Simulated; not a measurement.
**YGe2Rh2: properties at the relaxed cell**

The task, for YGe2Rh2: measure the bulk modulus from energies at several volumes.

Program: an electronic-structure code. Level of theory: DFT PBEsol, scalar-relativistic, plane waves, PAW. These are calculated values, not measurements.

## (1) The system as given

Symmetry: I4/mmm, No. 139, tetragonal system. The conventional cell has a = 4.078 Å, b = 4.078 Å, c = 10.267 Å, α = 90.00°, β = 90.00°, γ = 90.00°. Y (site symmetry 4/mmm) is surrounded by 8 Ge at 3.14 Å and 8 Rh at 3.28 Å. Ge (site symmetry 4mm) has 4 Rh at 2.43 Å and 1 Ge at 2.49 Å as nearest neighbours. Rh (site symmetry -4m2) has 4 Ge at 2.43 Å as nearest neighbours.

Coordinates:

```xyz
5
Lattice="-2.0390 2.0390 5.1335 2.0390 -2.0390 5.1335 2.0390 2.0390 -5.1335" Properties=species:S:1:pos:R:3 pbc="T T T"
Y     0.0000    0.0000    0.0000
Ge    0.0000    0.0000    3.8882
Ge    0.0000    0.0000    6.3787
Rh    0.0000    2.0390    2.5667
Rh    2.0390    0.0000    2.5667
```

It is the result of an earlier relaxation at this level (volume 17.07 Å³/atom; gap on the mesh: none (metal)).

## (2) Volume × 0.97

input.yaml

```yaml
crystal:
  lattice:
    - [-2.0184306805, 2.0184306805, 5.0816315499]
    - [2.0184306805, -2.0184306805, 5.0816315499]
    - [2.0184306805, 2.0184306805, -5.0816315499]
  atoms:
    - { symbol: "Y", position: [0.0, 0.0, 0.0] }
    - { symbol: Ge, position: [0.3787131601, 0.3787131601, 0.0] }
    - { symbol: Ge, position: [0.6212868399, 0.6212868399, 0.0] }
    - { symbol: Rh, position: [0.75, 0.25, 0.5] }
    - { symbol: Rh, position: [0.25, 0.75, 0.5] }
basis:
  ecutwfc: 420
kpoints:
  mp_grid: { grid: [12, 12, 12] }
hamiltonian:
  xc: pbesol
scf:
  occupations: { method: gaussian, width: 0.1 }
output:
  forces: true
  stress: true
  eigenvalues: true
  write_density: true
  write_potential: true
  elf: true
  volumetric_format: npy
relax:
  adjacent_minimum: "off"
  f_tol: 0.01
  max_steps: 30
  cell: { stress_tol: 0.1, fix: [volume] }
```

The run is started by

```bash
$ dft run input.yaml --threads 1 --pin off --max-ram 2560MiB --backend cpu --events-out ev --progress --plain --runs-dir out
```

What it wrote:

```text
Warning: RAYON_NUM_THREADS=1 ignored (pool sized by the plan → 1); use --threads N
Engine: dft, aarch64-unknown-linux-gnu
Pseudopotentials: kind: paw
Pseudopotential: Y, paw, valence charge 11, recommended cutoff 420 eV (normal), Y.paw
Pseudopotential: Ge, paw, valence charge 14, recommended cutoff 420 eV (normal), Ge.paw
Pseudopotential: Rh, paw, valence charge 17, recommended cutoff 420 eV (normal), Rh.paw
Functional definition: PBEsol
  exchange = pbesol_x
  correlation = pbesol_c
Crystal: 5 atoms, lattice volume = 82.812 Å³
Basis set: ecut = 420 eV, 1637 PW (Γ), exchange–correlation on 80×80×80 points (8 copies of the dense FFT grid, shifted against one another)
Bands: 44, of which v1, the nominal top of the filled ones, is band 37 counted from 1 (36 counted from 0)
Symmetry: 16 space group operations
Space group: I4/mmm (ITA 139), of the structure as read, at distance tolerance 4.4e-5 Å
k-points: 163 of 1728
Non-local potential: Y, projectors of the file, l = 0: 3, l = 1: 2, l = 2: 2, l = 3: 1
Non-local potential: Ge, projectors of the file, l = 0: 2, l = 1: 2, l = 2: 3, l = 3: 1
Non-local potential: Rh, projectors of the file, l = 0: 3, l = 1: 2, l = 2: 2, l = 3: 1
PAW form: soft (Blöchl's): semilocal exchange-correlation on the pseudo side does not see the compensation charge
PAW frozen core: Y, regenerated for the run's functional, and the local potential with it (the file was generated under x = pbe(κ = 0.804, μ = 0.2195149727645171), c = pbe(β = 0.06672455060314922))
PAW frozen core: Ge, regenerated for the run's functional, and the local potential with it (the file was generated under x = pbe(κ = 0.804, μ = 0.2195149727645171), c = pbe(β = 0.06672455060314922))
PAW frozen core: Rh, regenerated for the run's functional, and the local potential with it (the file was generated under x = pbe(κ = 0.804, μ = 0.2195149727645171), c = pbe(β = 0.06672455060314922))
PAW one-centre angular grid: Y, 590 points (default); XC on 64 Gauss nodes
PAW one-centre angular grid: Ge, 590 points (default); XC on 64 Gauss nodes
PAW one-centre angular grid: Rh, 590 points (default); XC on 64 Gauss nodes
Initial density: superposition of atomic densities (neutral atoms: chi_scale 0, normalization atom), corrected by the library's trained network
Initial wavefunctions: pseudopotential atomic-orbital guess
Functional: x = pbesol(κ = 0.804, μ = 0.12345679012345678), c = pbesol(β = 0.046)
SCF iter   1: F=—  HF=-24984.219330 eV  |F-HF|=—  |Δ(HF+E_count)|=         —  Δρ=7.61e-3  dr2=6.50e-2  ethr=1.77e-3  ⟨swp⟩=5.7  Hψ=24370  notcnv=0  defer=4
preconditioner: auto → Kerker (q_TF=auto, 2.672 Å⁻¹)  [metal: Δε(μ)=0.010 eV  Ē_g=16.442 eV  σ=0.100 eV  W_gap=0.05  n_scr=32 (ndim 8)  ℏωp=30.3 eV  f_vac=0.000  D(μ)=2.25/eV (n_scr^D=14)]
SCF iter   2: F=—  HF=-24984.212455 eV  |F-HF|=—  |Δ(HF+E_count)|=   6.87e-3  Δρ=3.24e-3  dr2=1.51e-2  ethr=8.91e-5  ⟨swp⟩=1.2  Hψ=8837  notcnv=0  defer=5
SCF iter   3: F=—  HF=-24984.210537 eV  |F-HF|=—  |Δ(HF+E_count)|=   1.92e-3  Δρ=8.13e-4  dr2=1.15e-3  ethr=2.06e-5  ⟨swp⟩=2.0  Hψ=8416  notcnv=0  defer=5
SCF iter   4: F=—  HF=-24984.210330 eV  |F-HF|=—  |Δ(HF+E_count)|=   2.07e-4  Δρ=3.69e-4  dr2=3.79e-4  ethr=1.57e-6  ⟨swp⟩=2.0  Hψ=8943  notcnv=0  defer=5
SCF iter   5: F=—  HF=-24984.210224 eV  |F-HF|=—  |Δ(HF+E_count)|=   1.06e-4  Δρ=1.59e-4  dr2=3.92e-5  ethr=5.19e-7  ⟨swp⟩=2.0  Hψ=11380  notcnv=0  defer=5
SCF iter   6: F=—  HF=-24984.210220 eV  |F-HF|=—  |Δ(HF+E_count)|=   3.53e-6  Δρ=4.20e-5  dr2=1.43e-6  ethr=5.36e-8  ⟨swp⟩=2.0  Hψ=9056  notcnv=0  defer=5
SCF iter   7: F=-24984.210220 eV  HF=-24984.210220 eV  |F-HF|=2.13e-9  |Δ(HF+E_count)|=   2.72e-7  Δρ=6.27e-6  dr2=2.11e-8  ethr=1.37e-10  ⟨swp⟩=10.1  Hψ=45962  notcnv=0
SCF 1 converged in 7 iterations: F = -24984.210220 eV  dr2 = 2.11e-8
relax step   1: F+E_penalty+E_count = -24984.21022003 eV  Δ(F+E_penalty+E_count) = +0.000e0 eV  max|allowed force component| = 2.663e-1 eV/Å  Δτ_max = 0.0000 Å  P = +5.272 GPa  Ω = 82.812 Å³  fix = [volume]  reactions: volume +5.272 GPa  (7 SCF iters, dr2 threshold 1.00e-7 eV, accepted)
Initial density: handed on by an earlier stage of this run
Initial wavefunctions: those handed on with the density
iter 1 solved again at ethr=8.07e-7 eV; its pass at ethr=3.10e-3 eV (dr2=5.89e-4 eV) is discarded
SCF iter   1: F=—  HF=-24984.213167 eV  |F-HF|=—  |Δ(HF+E_count)|=         —  Δρ=1.09e-3  dr2=5.95e-4  ethr=8.07e-7  ⟨swp⟩=2.0  Hψ=29803  notcnv=0
preconditioner: auto → Kerker (q_TF=auto, 2.672 Å⁻¹)  [metal: Δε(μ)=0.004 eV  Ē_g=16.462 eV  σ=0.100 eV  W_gap=0.02  n_scr=32 (ndim 8)  ℏωp=30.3 eV  f_vac=0.000  D(μ)=2.29/eV (n_scr^D=14)]
SCF iter   2: F=—  HF=-24984.213102 eV  |F-HF|=—  |Δ(HF+E_count)|=   6.56e-5  Δρ=5.63e-4  dr2=2.12e-4  ethr=8.07e-7  ⟨swp⟩=1.0  Hψ=7172  notcnv=0
SCF iter   3: F=—  HF=-24984.213070 eV  |F-HF|=—  |Δ(HF+E_count)|=   3.16e-5  Δρ=7.59e-5  dr2=1.29e-5  ethr=2.90e-7  ⟨swp⟩=2.6  Hψ=10777  notcnv=0
SCF iter   4: F=—  HF=-24984.213068 eV  |F-HF|=—  |Δ(HF+E_count)|=   2.25e-6  Δρ=4.05e-5  dr2=1.53e-6  ethr=1.77e-8  ⟨swp⟩=2.0  Hψ=11488  notcnv=0
iter 5 did not close the SCF: its close was put off for the readings that it lacked (scf_convergence_deferred on its scf_iter line)
SCF iter   5: F=-24984.213067 eV  HF=-24984.213067 eV  |F-HF|=6.08e-8  |Δ(HF+E_count)|=   1.21e-6  Δρ=1.69e-5  dr2=1.48e-7  ethr=2.10e-9  ⟨swp⟩=2.0  Hψ=11606  notcnv=0
SCF iter   6: F=-24984.213067 eV  HF=-24984.213067 eV  |F-HF|=2.44e-8  |Δ(HF+E_count)|=   4.49e-9  Δρ=4.59e-6  dr2=3.09e-8  ethr=2.02e-10  ⟨swp⟩=5.5  Hψ=43352  notcnv=0
SCF 2 converged in 6 iterations: F = -24984.213067 eV  dr2 = 3.09e-8
relax step   2: F+E_penalty+E_count = -24984.21306674 eV  Δ(F+E_penalty+E_count) = -2.847e-3 eV  max|allowed force component| = 2.217e-2 eV/Å  Δτ_max = 0.0107 Å  P = +4.918 GPa  Ω = 82.812 Å³  energy of the carried Pulay correction = +9.946e-18 eV  fix = [volume]  reactions: volume +4.918 GPa  (6 SCF iters, dr2 threshold 5.00e-7 eV, accepted)
iter 1 solved again at ethr=3.36e-8 eV; its pass at ethr=3.10e-3 eV (dr2=2.45e-5 eV) is discarded
SCF iter   1: F=—  HF=-24984.213194 eV  |F-HF|=—  |Δ(HF+E_count)|=         —  Δρ=1.63e-4  dr2=1.28e-5  ethr=3.36e-8  ⟨swp⟩=3.0  Hψ=31847  notcnv=0
preconditioner: auto → Kerker (q_TF=auto, 2.672 Å⁻¹)  [metal: Δε(μ)=0.005 eV  Ē_g=16.463 eV  σ=0.100 eV  W_gap=0.03  n_scr=32 (ndim 8)  ℏωp=30.3 eV  f_vac=0.000  D(μ)=2.30/eV (n_scr^D=14)]
SCF iter   2: F=—  HF=-24984.213199 eV  |F-HF|=—  |Δ(HF+E_count)|=   4.32e-6  Δρ=8.97e-5  dr2=4.63e-6  ethr=1.75e-8  ⟨swp⟩=1.0  Hψ=7172  notcnv=0
SCF iter   3: F=—  HF=-24984.213198 eV  |F-HF|=—  |Δ(HF+E_count)|=   1.13e-6  Δρ=1.21e-5  dr2=1.56e-7  ethr=6.34e-9  ⟨swp⟩=2.0  Hψ=11274  notcnv=0
iter 4 did not close the SCF: its close was put off for the readings that it lacked (scf_convergence_deferred on its scf_iter line)
SCF iter   4: F=-24984.213197 eV  HF=-24984.213197 eV  |F-HF|=1.07e-9  |Δ(HF+E_count)|=   3.08e-8  Δρ=2.80e-6  dr2=3.88e-9  ethr=2.13e-10  ⟨swp⟩=2.0  Hψ=11504  notcnv=0
iter 5 did not close the SCF: its close was put off for the readings that it lacked (scf_convergence_deferred on its scf_iter line)
SCF iter   5: F=-24984.213197 eV  HF=-24984.213197 eV  |F-HF|=2.33e-10  |Δ(HF+E_count)|=  2.18e-10  Δρ=7.64e-7  dr2=3.91e-10  ethr=5.31e-12  ⟨swp⟩=2.0  Hψ=11536  notcnv=0
SCF iter   6: F=-24984.213197 eV  HF=-24984.213197 eV  |F-HF|=2.47e-10  |Δ(HF+E_count)|=  4.37e-11  Δρ=3.58e-7  dr2=7.91e-11  ethr=1.00e-12  ⟨swp⟩=4.6  Hψ=32997  notcnv=0
SCF 3 converged in 6 iterations: F = -24984.213197 eV  dr2 = 7.91e-11
relax step   3: F+E_penalty+E_count = -24984.21319748 eV  Δ(F+E_penalty+E_count) = -1.307e-4 eV  max|allowed force component| = 3.165e-3 eV/Å  Δτ_max = 0.0006 Å  P = +4.886 GPa  Ω = 82.812 Å³  energy of the carried Pulay correction = +1.989e-17 eV  fix = [volume]  reactions: volume +4.886 GPa  (6 SCF iters, dr2 threshold 1.34e-7 eV, accepted)
Initial wavefunctions: pseudopotential atomic-orbital guess (no wavefunctions were taken with the density)
iter 1 solved again at ethr=1.81e-7 eV; its pass at ethr=3.10e-3 eV (dr2=1.32e-4 eV) is discarded
SCF iter   1: F=—  HF=-24984.213192 eV  |F-HF|=—  |Δ(HF+E_count)|=         —  Δρ=8.37e-7  dr2=4.18e-10  ethr=1.81e-7  ⟨swp⟩=3.0  Hψ=40144  notcnv=0
eigensolver tolerance schedule: the retry pair's looser diagonalisation over-reported the residual by 316352.02 of it (diagonalisation noise at an unbounded share of the residual, at the tolerance the schedule requests for it); recorded, not acted on — ethr = c·dr2/N_el stays at c = 1.0e-1
SCF iter   2: F=—  HF=-24984.213197 eV  |F-HF|=—  |Δ(HF+E_count)|=   4.53e-6  Δρ=3.89e-7  dr2=6.65e-11  ethr=1.00e-12  ⟨swp⟩=3.9  Hψ=20801  notcnv=0
iter 3 did not close the SCF: its close was put off for the readings that it lacked (scf_convergence_deferred on its scf_iter line)
SCF iter   3: F=-24984.213197 eV  HF=-24984.213197 eV  |F-HF|=0.00e0  |Δ(HF+E_count)|=  3.64e-12  Δρ=2.56e-7  dr2=3.29e-11  ethr=1.00e-12  ⟨swp⟩=1.0  Hψ=7172  notcnv=0
iter 4 did not close the SCF: its close was put off for the readings that it lacked (scf_convergence_deferred on its scf_iter line)
SCF iter   4: F=-24984.213197 eV  HF=-24984.213197 eV  |F-HF|=7.28e-12  |Δ(HF+E_count)|=    0.00e0  Δρ=4.22e-8  dr2=1.36e-12  ethr=1.00e-12  ⟨swp⟩=1.0  Hψ=7172  notcnv=0
iter 5 did not close the SCF: its close was put off for the readings that it lacked (scf_convergence_deferred on its scf_iter line)
SCF iter   5: F=-24984.213197 eV  HF=-24984.213197 eV  |F-HF|=0.00e0  |Δ(HF+E_count)|=    0.00e0  Δρ=2.64e-8  dr2=6.68e-13  ethr=1.00e-12  ⟨swp⟩=1.0  Hψ=7172  notcnv=0
iter 6 did not close the SCF: its close was put off for the readings that it lacked (scf_convergence_deferred on its scf_iter line)
SCF iter   6: F=-24984.213197 eV  HF=-24984.213197 eV  |F-HF|=0.00e0  |Δ(HF+E_count)|=    0.00e0  Δρ=9.36e-9  dr2=4.12e-14  ethr=1.00e-12  ⟨swp⟩=1.0  Hψ=7172  notcnv=0
SCF iter   7: F=-24984.213197 eV  HF=-24984.213197 eV  |F-HF|=0.00e0  |Δ(HF+E_count)|=    0.00e0  Δρ=2.40e-9  dr2=3.07e-15  ethr=1.00e-12  ⟨swp⟩=2.9  Hψ=22317  notcnv=0
SCF 4 converged in 7 iterations: F = -24984.213197 eV  dr2 = 3.07e-15
relax step   4: F+E_penalty+E_count = -24984.21319653 eV  Δ(F+E_penalty+E_count) = +9.545e-7 eV  max|allowed force component| = 3.163e-3 eV/Å  Δτ_max = 0.0000 Å  P = +4.886 GPa  Ω = 82.812 Å³  fix = [volume]  reactions: volume +4.886 GPa  stress off target by 4.18e-2 GPa on what of the cell is left free  SCF on the basis re-selected at this cell (its energy is not comparable with the rows above)  (7 SCF iters)
basis re-selected at this cell: Δ(F+E_penalty+E_count) = +9.545e-7 eV, ΔP = -0.000 GPa vs the last step (what re-selecting the basis moved, of the pressure what is left beyond the Pulay correction that the steps carried, after the strain that the cell walked since its last selection, with what the two solves' SCF thresholds leave and, on support functions, any second-order correction that the steps lacked; it is no measure of the basis error at this ecutwfc). This SCF's stress stands 4.18e-2 GPa from its target on what of the cell is left free (relax.cell.stress_tol is 1.00e-1 GPa) and its largest allowed force component is 3.16e-3 eV/Å (relax.f_tol is 1.00e-2 eV/Å): within both
SCF converged after 7 iterations
Free energy (F): -24984.213197 eV
Harris-Foulkes:  -24984.213197 eV  (|F-HF|=0.00e0)
Internal energy: -24984.201675 eV  (E = F + TS)
E sigma→0 (E₀):  -24984.207436 eV
Entropy (-TS):   -0.011522 eV (-2.304 meV/atom)
Fermi energy:    16.467272 eV
--- Per-component energies (eV) ---
  E_band       = -497.995638
  E_kinetic    = 1688.321596
  E_local      = -9115.089790  (includes V_loc(G=0)·N_el)
  E_nonlocal   = 1608.344492
  E_hartree    = 3721.742251
  E_xc         = -769.451666
  E_vxc        = -892.352048  (∫ρ·V_xc dr)
  E_paw        = -13783.171718  (= ΣΔE_a)
  E_vpaw       = -1230.706632  (= ΣTr[D̂ρ^β])
  E_aug_tail   = 0.002244  (compensation charges beyond the density's cutoff)
  E_ewald      = -8337.436129
  E_core_change = 2.537045  (= ΣΔE_core)
  E_smearing   = -0.011522  (= −TS)
  E_closure    = 0.000000  (closes the sum)
  Σ components = -24984.213197   (vs F -24984.213197, Δ=0.00e0)
--- Forces (eV/Å), atoms counted from 1 ---
  atom   1  Y     -0.00000000    -0.00000000    -0.00000000
  atom   2  Ge     0.00000000    -0.00000000    -0.00316350
  atom   3  Ge    -0.00000000     0.00000000     0.00316350
  atom   4  Rh     0.00000000     0.00000000     0.00000000
  atom   5  Rh    -0.00000000    -0.00000000    -0.00000000
  max |Σ_I F_I| component: 1.04e-17 eV/Å
--- Stress (GPa, compression-positive) ---
        4.864966       0.000000       0.000000
        0.000000       4.864966      -0.000000
        0.000000       0.000000       4.927701
  P = ⅓ Tr σ = 4.8859 GPa (48.859 kbar)
--- Band table (eV; the first three rows and the last of 163) ---
  k-point 0: bands = ["-62.1319", "-62.0953", "-30.2132", "-30.2132", "-30.0373", "-30.0105", "-30.0105", "-29.9901", "-26.0566", "-8.1335", "-8.0571", "-8.0571", "-7.9747", "-7.9698", "-7.9661", "-7.9530", "-7.9530", "-7.9458", "-7.8943", "-6.0884", "-6.0884", "-6.0838", "4.7248", "7.8822", "9.9856", "11.7081", "11.7081", "11.8453", "12.9862", "14.0542", "14.0542", "14.4605", "14.6342", "15.4179", "15.6141", "15.6141", "15.9427", "16.5645", "18.8232", "18.8232", "19.1259", "19.9372", "20.3424", "22.1345"]
  k-point 1: bands = ["-62.1307", "-62.0965", "-30.2151", "-30.1985", "-30.0356", "-30.0261", "-30.0092", "-29.9916", "-26.0558", "-8.1334", "-8.0576", "-8.0566", "-7.9747", "-7.9694", "-7.9675", "-7.9537", "-7.9535", "-7.9461", "-7.8934", "-6.0974", "-6.0946", "-6.0828", "4.8409", "7.9087", "10.1217", "11.4888", "11.7853", "11.9902", "12.8667", "13.8649", "14.2207", "14.4058", "14.6290", "15.2279", "15.2833", "15.6203", "15.8857", "16.7988", "17.7140", "19.0912", "19.6050", "20.1450", "21.3161", "21.3751"]
  k-point 2: bands = ["-62.1273", "-62.0998", "-30.2200", "-30.1581", "-30.0687", "-30.0310", "-30.0056", "-29.9956", "-26.0537", "-8.1331", "-8.0591", "-8.0561", "-7.9746", "-7.9702", "-7.9680", "-7.9555", "-7.9548", "-7.9474", "-7.8913", "-6.1203", "-6.1115", "-6.0795", "5.1516", "7.9802", "10.4492", "11.1482", "12.0054", "12.2573", "12.7105", "13.2121", "14.3229", "14.4481", "14.5090", "14.7087", "14.9474", "15.6366", "15.7925", "16.8726", "17.0733", "19.7089", "19.8366", "20.4483", "20.5253", "21.8974"]
  k-point 162: bands = ["-62.1319", "-62.0953", "-30.2132", "-30.2132", "-30.0382", "-30.0105", "-30.0105", "-29.9900", "-26.0550", "-8.1332", "-8.0554", "-8.0554", "-7.9836", "-7.9611", "-7.9592", "-7.9551", "-7.9551", "-7.9526", "-7.8929", "-6.1034", "-6.0863", "-6.0863", "5.6103", "6.4619", "10.3199", "11.7094", "11.7094", "11.8676", "12.5270", "13.5204", "13.6353", "13.6353", "15.4187", "16.0154", "16.0154", "16.3665", "16.5644", "17.7327", "18.9279", "19.7342", "19.7342", "19.8348", "20.1285", "21.7636"]
--- Relaxed structure (3 steps of the walk, 3 accepted, 1 SCFs on fresh bases) ---
  F+E_penalty+E_count = -24984.21319653 eV   max|allowed force component| = 3.163e-3 eV/Å   (the final SCF, on the basis selected at the relaxed cell)
  cell:  # Å, volume = 82.8115 Å³
    - [-2.018162983788056, 2.018162983788056, 5.082979732666389]
    - [2.018162983788056, -2.018162983788056, 5.082979732666389]
    - [2.018162983788056, 2.018162983788056, -5.082979732666389]
  atoms:
    - { symbol: Y, position: [-3.413713605448123e-20, -3.4137136054481263e-20, 8.349004588660837e-36] }
    - { symbol: Ge, position: [0.3798225512291605, 0.3798225512291605, 8.817831222549148e-36] }
    - { symbol: Ge, position: [0.6201774487708396, 0.6201774487708396, 2.2777120853400027e-35] }
    - { symbol: Rh, position: [0.75, 0.25, 0.49999999999999994] }
    - { symbol: Rh, position: [0.25, 0.75, 0.49999999999999994] }
```

It took 2.9 min on 1 thread of Arm Neoverse V2, shared host; peak memory 0.72 GiB.

The steps of the relaxation:

| step | energy from step 1 (eV/cell) | largest force component (eV/Å) | pressure (GPa) | volume (Å³) |
| --- | --- | --- | --- | --- |
| 1 | 0.0000 | 0.2663 | 5.27 | 82.81 |
| 2 | -0.0028 | 0.0222 | 4.92 | 82.81 |
| 3 | -0.0030 | 0.0032 | 4.89 | 82.81 |
| 4 | -0.0030 | 0.0032 | 4.89 | 82.81 |

Step 1 is the start. Step 4 repeats the geometry before it on a plane-wave basis chosen anew for that cell, so its energy need not be comparable with the rows above.

Lengths and angles in the start's conventional setting:

|  | before | after | change |
| --- | --- | --- | --- |
| a (Å) | 4.037 | 4.036 | 0.0 % |
| b (Å) | 4.037 | 4.036 | 0.0 % |
| c (Å) | 10.163 | 10.166 | 0.0 % |
| volume (Å³/atom) | 16.56 | 16.56 | 0.0 % |
| shortest distance (Å) | 2.405 | 2.411 | +0.3 % |
| space group (0.01 Å) | I4/mmm | I4/mmm | same |

Forces and stress were held to the start's 16 operations: a distortion of lower symmetry was not tested.

The maps below are laid out on this run's own conventional cell (a, b, c = 4.036, 4.036, 10.166 Å).

Density in a lattice plane of the grid's cell (edges 4.04 and 10.17 Å, at 0.000 of the third edge), which holds Y and Ge and Rh.

Ten even steps from '0' (0.08 e/Å³) to '9' (33.30 e/Å³):
```
0000000000
0000000000
0000000000
0000121000
0000242000
0000121000
6100000001
9100000001
0000000000
0000000000
0000000000
9100000001
6100000001
0000121000
0000242000
0000121000
0000000000
0000000000
0000000000
0100000001
```
Columns run along the first of these edges and rows up along the second, over one cell in 10 and 20 even steps from the bottom left corner. Atoms in the plane (fractional): Y at (0.00, 0.00), Ge at (0.00, 0.38), Ge at (0.00, 0.62), Rh at (0.50, 0.75), Rh at (0.50, 0.25).

ELF in the same plane.

Values, 12 rows by 6 columns:
```
0.71 0.33 0.20 0.34 0.20 0.33
0.11 0.22 0.28 0.41 0.28 0.22
0.30 0.26 0.62 0.77 0.62 0.26
0.10 0.36 0.31 0.41 0.31 0.36
0.05 0.33 0.47 0.34 0.47 0.33
0.62 0.55 0.29 0.18 0.29 0.55
0.05 0.33 0.47 0.34 0.47 0.33
0.10 0.36 0.31 0.41 0.31 0.36
0.30 0.26 0.62 0.77 0.62 0.26
0.11 0.22 0.28 0.41 0.28 0.22
0.71 0.33 0.20 0.34 0.20 0.33
0.33 0.84 0.09 0.18 0.09 0.84
```
Columns run along the first of these edges and rows up along the second, over one cell in 6 and 12 even steps from the bottom left corner. Atoms in the plane (fractional): Y at (0.00, 0.00), Ge at (0.00, 0.38), Ge at (0.00, 0.62), Rh at (0.50, 0.75), Rh at (0.50, 0.25).

Both are smooth fields of the valence electrons: close to the nuclei they are not physical.

Outside the cores ELF peaks at 0.62 on the Ge–Ge line, 1.2 Å from Ge; 0.50 beside Ge, off the lines to its neighbours, 1.3 Å from Ge.

[end of part 1 of 4]
